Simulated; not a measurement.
# CH₉InSi₂: one molecule under many settings, part 2 of 2

Gaussian basis; the settings change from run to run. Earlier steps stand in the parts before.

## Step 6: B3LYP5/STO-3G

Set apart from the defaults: unrestricted orbitals.

in.yaml reads:

```yaml
crystal:
  periodic: [false, false, false]
  atoms:
    - {symbol: Si, position_ang: [-0.970630, 1.946276, -0.477780]}
    - {symbol: C, position_ang: [-0.151543, 1.189141, 1.009919]}
    - {symbol: In, position_ang: [1.268018, -0.349463, 0.450488]}
    - {symbol: Si, position_ang: [0.394771, -2.634197, -0.355543]}
    - {symbol: H, position_ang: [-1.702319, 0.898764, -1.246019]}
    - {symbol: H, position_ang: [-1.941498, 3.023997, -0.136106]}
    - {symbol: H, position_ang: [0.050239, 2.533455, -1.393225]}
    - {symbol: H, position_ang: [0.365927, 1.954800, 1.592980]}
    - {symbol: H, position_ang: [-0.917559, 0.726421, 1.639633]}
    - {symbol: H, position_ang: [2.952109, 0.040471, 0.533009]}
    - {symbol: H, position_ang: [1.158082, -3.763172, 0.247170]}
    - {symbol: H, position_ang: [0.539315, -2.736440, -1.836191]}
    - {symbol: H, position_ang: [-1.044911, -2.830063, -0.028325]}
basis:
  gaussian: {orbitals: STO-3G}
magnetization: {spin_polarized: true, initial_magnetization: 0}
hamiltonian: {xc: {name: B3LYP5}}
output: {forces: true}
```

On the command line:

```console
$ dft run in.yaml --threads 4 --pin off --events-out ev --progress --plain --max-ram 10444MiB
```

What it wrote, shortened:

```text
Functional definition: B3LYP5
  name "B3LYP5"
  cite "Stephens, Devlin, Chabalowski & Frisch, J. Phys. Chem. 98, 11623 (1994) doi:10.1021/j100096a001"
  cite "Becke, Phys. Rev. A 38, 3098 (1988) doi:10.1103/PhysRevA.38.3098"
  cite "Lee, Yang & Parr, Phys. Rev. B 37, 785 (1988) doi:10.1103/PhysRevB.37.785"
  cite "Vosko, Wilk & Nusair, Can. J. Phys. 58, 1200 (1980) doi:10.1139/p80-159"
[...]
751 factors; integrals over basis functions are off by at most 6.2e-5 eV
[...]
mean field -171427.33927924 eV, -6299.8385208880 hartree, gradient 6.2e-5 eV, S^2 0.000000; 0 other end points of the search recorded, 0 dependent functions left out
[...]
reference -171427.33950743 eV, -6299.8385292739 hartree; 46, 46 occupied and 13, 13 virtual orbitals, 751 factors
Total energy: -171427.33950743 eV, -6299.8385292739 hartree
[...]
Atom 3 at     0.394771    -2.634197    -0.355543 Å, force     0.175173     0.401442     0.097372 eV/Å
Atom 4 at    -1.702319     0.898764    -1.246019 Å, force     0.491879     0.766426     0.531967 eV/Å
Atom 5 at    -1.941498     3.023997    -0.136106 Å, force     0.644081    -0.713920    -0.207548 eV/Å
Atom 6 at     0.050239     2.533455    -1.393225 Å, force    -0.737519    -0.396091     0.640319 eV/Å
Atom 7 at     0.365927     1.954800     1.592980 Å, force    -0.100907     0.166905     0.153495 eV/Å
Atom 8 at    -0.917559     0.726421     1.639633 Å, force    -0.133456     0.133420     0.171860 eV/Å
Atom 9 at     2.952109     0.040471     0.533009 Å, force    -2.081735    -0.527094    -0.119516 eV/Å
Atom 10 at     1.158082    -3.763172     0.247170 Å, force    -0.595529     0.649192    -0.466156 eV/Å
Atom 11 at     0.539315    -2.736440    -1.836191 Å, force    -0.163377    -0.077842     0.987354 eV/Å
Atom 12 at    -1.044911    -2.830063    -0.028325 Å, force     0.953171    -0.025617    -0.281720 eV/Å
Dipole moment:     0.075074     0.011661     0.138693 e Å
```

It took 1.6 s on 4 threads of Intel Xeon Platinum 8488C, shared host.

Largest force 2.157 eV/Å, dipole 0.76 D, ⟨S²⟩ 0.000.

## Step 7: PBE/def2-TZVP

Set apart from the defaults: charge -1, multiplicity 2.

in.yaml, as its differences from that of step 6:

```diff
@@ -17,5 +17,6 @@
 basis:
-  gaussian: {orbitals: STO-3G}
-magnetization: {spin_polarized: true, initial_magnetization: 0}
-hamiltonian: {xc: {name: B3LYP5}}
+  gaussian: {orbitals: def2-TZVP}
+total_charge: -1
+magnetization: {spin_polarized: true, initial_magnetization: 1}
+hamiltonian: {xc: {name: PBE}}
 output: {forces: true}
```

Launched as before.

What it wrote, shortened:

```text
Functional definition: PBE
  name "PBE"
  cite "Perdew, Burke & Ernzerhof, Phys. Rev. Lett. 77, 3865 (1996) doi:10.1103/PhysRevLett.77.3865"
  parent pbe
[...]
1468 factors; their error is unknown
[...]
mean field -22103.62394692 eV, -812.2931976748 hartree, gradient 3.6e-5 eV, S^2 0.752540; 1 other end points of the search recorded, 0 dependent functions left out
[...]
reference -22103.62402256 eV, -812.2932004548 hartree; 33, 32 occupied and 176, 177 virtual orbitals, 1468 factors
Total energy: -22103.62402256 eV, -812.2932004548 hartree
Atom 0 at    -0.970630     1.946276    -0.477780 Å, force     0.554757    -0.467302     0.296992 eV/Å
Atom 1 at    -0.151543     1.189141     1.009919 Å, force    -0.543129     0.433831    -0.167274 eV/Å
Atom 2 at     1.268018    -0.349463     0.450488 Å, force     0.260803    -0.649232    -0.009303 eV/Å
Atom 3 at     0.394771    -2.634197    -0.355543 Å, force     0.396359     0.983982     0.259541 eV/Å
Atom 4 at    -1.702319     0.898764    -1.246019 Å, force    -0.196521    -0.037003    -0.140517 eV/Å
Atom 5 at    -1.941498     3.023997    -0.136106 Å, force    -0.398819     0.388851    -0.030142 eV/Å
Atom 6 at     0.050239     2.533455    -1.393225 Å, force     0.032987     0.181084    -0.158820 eV/Å
Atom 7 at     0.365927     1.954800     1.592980 Å, force     0.110603     0.142098     0.169432 eV/Å
Atom 8 at    -0.917559     0.726421     1.639633 Å, force    -0.100705    -0.043863     0.179526 eV/Å
Atom 9 at     2.952109     0.040471     0.533009 Å, force     0.244161     0.080207    -0.018472 eV/Å
Atom 10 at     1.158082    -3.763172     0.247170 Å, force     0.049079    -0.402357    -0.035721 eV/Å
Atom 11 at     0.539315    -2.736440    -1.836191 Å, force    -0.108432    -0.412938    -0.317157 eV/Å
Atom 12 at    -1.044911    -2.830063    -0.028325 Å, force    -0.301143    -0.197358    -0.028084 eV/Å
Dipole moment:    -0.258200     0.258167     0.116477 e Å
```

It took 4.2 s on 4 threads of Intel Xeon Platinum 8488C, shared host.

Largest force 1.092 eV/Å, ⟨S²⟩ 0.753.

## Step 8: PBE0/def2-mTZVPP

Set apart from the defaults: atoms shaken by 0.08 Å, a grid of angular degree 23, finite nuclei, D3(BJ) with three-body dispersion.

in.yaml reads:

```yaml
crystal:
  periodic: [false, false, false]
  atoms:
    - {symbol: Si, position_ang: [-1.035309, 1.867340, -0.449812]}
    - {symbol: C, position_ang: [-0.048440, 1.071029, 0.993108]}
    - {symbol: In, position_ang: [1.279436, -0.414302, 0.347331]}
    - {symbol: Si, position_ang: [0.386413, -2.532598, -0.408130]}
    - {symbol: H, position_ang: [-1.656157, 1.018640, -1.104659]}
    - {symbol: H, position_ang: [-1.979133, 3.103524, -0.218683]}
    - {symbol: H, position_ang: [0.098978, 2.666887, -1.360170]}
    - {symbol: H, position_ang: [0.450411, 1.957901, 1.662225]}
    - {symbol: H, position_ang: [-0.976114, 0.676168, 1.629332]}
    - {symbol: H, position_ang: [2.938117, -0.087781, 0.444302]}
    - {symbol: H, position_ang: [1.031638, -3.749070, 0.221968]}
    - {symbol: H, position_ang: [0.607216, -2.729307, -1.767630]}
    - {symbol: H, position_ang: [-0.930736, -2.850962, 0.010991]}
basis:
  gaussian: {orbitals: def2-mTZVPP, final_grid: {core_spheres: 8, valence_spheres: 7, degree: 23}, nuclear_model: gaussian}
hamiltonian: {xc: {name: PBE0}, dispersion: d3bjatm}
```

Same command.

What it wrote:

```text
Functional definition: PBE0
  name "PBE0"
  cite "Adamo & Barone, J. Chem. Phys. 110, 6158 (1999) doi:10.1063/1.478522"
  cite "Perdew, Burke & Ernzerhof, Phys. Rev. Lett. 77, 3865 (1996) doi:10.1103/PhysRevLett.77.3865"
  parent pbe
  parameter a = 0.25
  parameter kappa = 0.804
  parameter beta = 0.06672455060314922
  exchange = (1 - a)*pbe_x(kappa = kappa, mu = beta*pi^2/3) + a*exact_x
  correlation = pbe_c(beta = beta)
1657 factors; their error is unknown
mean field evaluation 1: about -22096.7372 eV, gradient 4.9e1 eV
mean field evaluation 2: about -22090.4719 eV, gradient 6.3e1 eV
mean field evaluation 4: about -22102.4916 eV, gradient 2.3e0 eV
mean field evaluation 8: about -22102.5049 eV, gradient 2.0e-2 eV
mean field evaluation 16: about -22102.6655 eV, gradient 1.6e-5 eV
mean field -22102.66551222 eV, -812.2579758492 hartree, gradient 1.6e-5 eV, S^2 0.000000; 0 other end points of the search recorded, 0 dependent functions left out
reference -22102.66556734 eV, -812.2579778749 hartree; 32, 32 occupied and 122, 122 virtual orbitals, 1657 factors
Total energy: -22102.93960946 eV, -812.2680487373 hartree
```

Wall time 1.2 s (4 threads of Intel Xeon Platinum 8488C, shared host).

## Step 9: r2SCANh/def2-mTZVPP

Options: charge +1, multiplicity 2, finite nuclei, D4 dispersion, relativity set to scalar, high accuracy.

in.yaml reads:

```yaml
crystal:
  periodic: [false, false, false]
  atoms:
    - {symbol: Si, position_ang: [-0.970630, 1.946276, -0.477780]}
    - {symbol: C, position_ang: [-0.151543, 1.189141, 1.009919]}
    - {symbol: In, position_ang: [1.268018, -0.349463, 0.450488]}
    - {symbol: Si, position_ang: [0.394771, -2.634197, -0.355543]}
    - {symbol: H, position_ang: [-1.702319, 0.898764, -1.246019]}
    - {symbol: H, position_ang: [-1.941498, 3.023997, -0.136106]}
    - {symbol: H, position_ang: [0.050239, 2.533455, -1.393225]}
    - {symbol: H, position_ang: [0.365927, 1.954800, 1.592980]}
    - {symbol: H, position_ang: [-0.917559, 0.726421, 1.639633]}
    - {symbol: H, position_ang: [2.952109, 0.040471, 0.533009]}
    - {symbol: H, position_ang: [1.158082, -3.763172, 0.247170]}
    - {symbol: H, position_ang: [0.539315, -2.736440, -1.836191]}
    - {symbol: H, position_ang: [-1.044911, -2.830063, -0.028325]}
basis:
  gaussian: {orbitals: def2-mTZVPP, nuclear_model: gaussian}
total_charge: 1
magnetization: {spin_polarized: true, initial_magnetization: 1}
hamiltonian: {xc: {name: r2SCANh}, dispersion: d4, pseudopotentials: {relativity: scalar}}
accuracy: high
output: {forces: true}
```

Launched as before.

What it wrote, shortened:

```text
Functional definition: r2SCANh
  name "r2SCANh"
  cite "Bursch, Neugebauer, Ehlert & Grimme, J. Chem. Phys. 156, 134105 (2022) doi:10.1063/5.0086040"
  cite "Furness, Kaplan, Ning, Perdew & Sun, J. Phys. Chem. Lett. 11, 8208 (2020) doi:10.1021/acs.jpclett.0c02405"
  cite "Furness, Kaplan, Ning, Perdew & Sun, J. Phys. Chem. Lett. 11, 9248 (2020) doi:10.1021/acs.jpclett.0c03077"
  parent r2scan
[...]
3386 factors; integrals over basis functions are off by at most 2.4e-8 eV
[...]
mean field -22133.19002326 eV, -813.3797309399 hartree, gradient 4.6e-8 eV, S^2 0.765812; 3 other end points of the search recorded, 0 dependent functions left out
[...]
reference -22133.19002864 eV, -813.3797311375 hartree; 32, 31 occupied and 122, 123 virtual orbitals, 3386 factors
Total energy: -22133.25824533 eV, -813.3822380547 hartree
Relativity: scalar
[...]
Atom 3 at     0.394771    -2.634197    -0.355543 Å, force    -1.269328    -1.808695    -0.587860 eV/Å
Atom 4 at    -1.702319     0.898764    -1.246019 Å, force     0.113502     0.042005     0.222677 eV/Å
Atom 5 at    -1.941498     3.023997    -0.136106 Å, force     0.147678    -0.086772     0.405005 eV/Å
Atom 6 at     0.050239     2.533455    -1.393225 Å, force    -0.037468    -0.100343     0.224815 eV/Å
Atom 7 at     0.365927     1.954800     1.592980 Å, force     0.642989    -0.398800     0.110809 eV/Å
Atom 8 at    -0.917559     0.726421     1.639633 Å, force     0.149245    -0.173792     0.036547 eV/Å
Atom 9 at     2.952109     0.040471     0.533009 Å, force    -0.258960    -0.109446    -0.044113 eV/Å
Atom 10 at     1.158082    -3.763172     0.247170 Å, force     0.248075     0.528572     0.238099 eV/Å
Atom 11 at     0.539315    -2.736440    -1.836191 Å, force     0.206000     0.535444     0.153230 eV/Å
Atom 12 at    -1.044911    -2.830063    -0.028325 Å, force     0.196759     0.344238     0.105398 eV/Å
Dipole moment:    -0.237273    -0.147857     0.157358 e Å
```

It took 24 s on 4 threads of Intel Xeon Platinum 8488C, shared host; peak memory 1.4 GiB.

Largest force 2.287 eV/Å, ⟨S²⟩ 0.766.

## Step 10: All runs side by side

| level | charge | multiplicity | geometry | functions | energy (eV) | time |
| --- | --- | --- | --- | --- | --- | --- |
| wB97X-V/def2-SVP | 0 | 1 | relaxed | 121 | -22132.945 | 4.8 s |
| HF/def2-mTZVP | 0 | 1 | relaxed | 126 | -22045.602 | 2.3 s |
| B3LYP/def2-mTZVPP | 0 | 1 | shaken | 154 | -22116.572 | 3.1 s |
| CAM-B3LYP/def2-SVP | 0 | 1 | relaxed | 121 | -22104.990 | 5.5 s |
| B3LYP5/STO-3G | 0 | 1 | relaxed | 59 | -171427.340 | 1.6 s |
| PBE/def2-TZVP | -1 | 2 | relaxed | 209 | -22103.624 | 4.2 s |
| PBE0/def2-mTZVPP | 0 | 1 | shaken | 154 | -22102.940 | 1.2 s |
| r2SCANh/def2-mTZVPP | 1 | 2 | relaxed | 154 | -22133.258 | 24 s |

## Step 11: Summary of results

What follows sums up all 2 parts.

| quantity | value |
| --- | --- |
| runs | 8 |
| quickest | PBE0/def2-mTZVPP, 1.2 s |
| slowest | r2SCANh/def2-mTZVPP, 24 s |
| spread of total energies, same state and geometry | 149381.7 eV |
| dipole, same state and geometry | 0.76 to 1.16 D |

What this shows: Run time spans a factor of 20, from PBE0/def2-mTZVPP to r2SCANh/def2-mTZVPP. The jobs differ in tasks and options as well as level. The totals spread over 149382 eV; they can't be compared across methods or bases. Some of these runs are scalar-relativistic and others not, which shifts the totals of all-electron atoms past neon by several eV an atom and more; core potentials, where a basis has them, take the core out of the total altogether. At the PBE0-D4/def2-TZVP geometry and in the same state, the sound runs without point charges leave forces up to 2.16 eV/Å (B3LYP5/STO-3G).
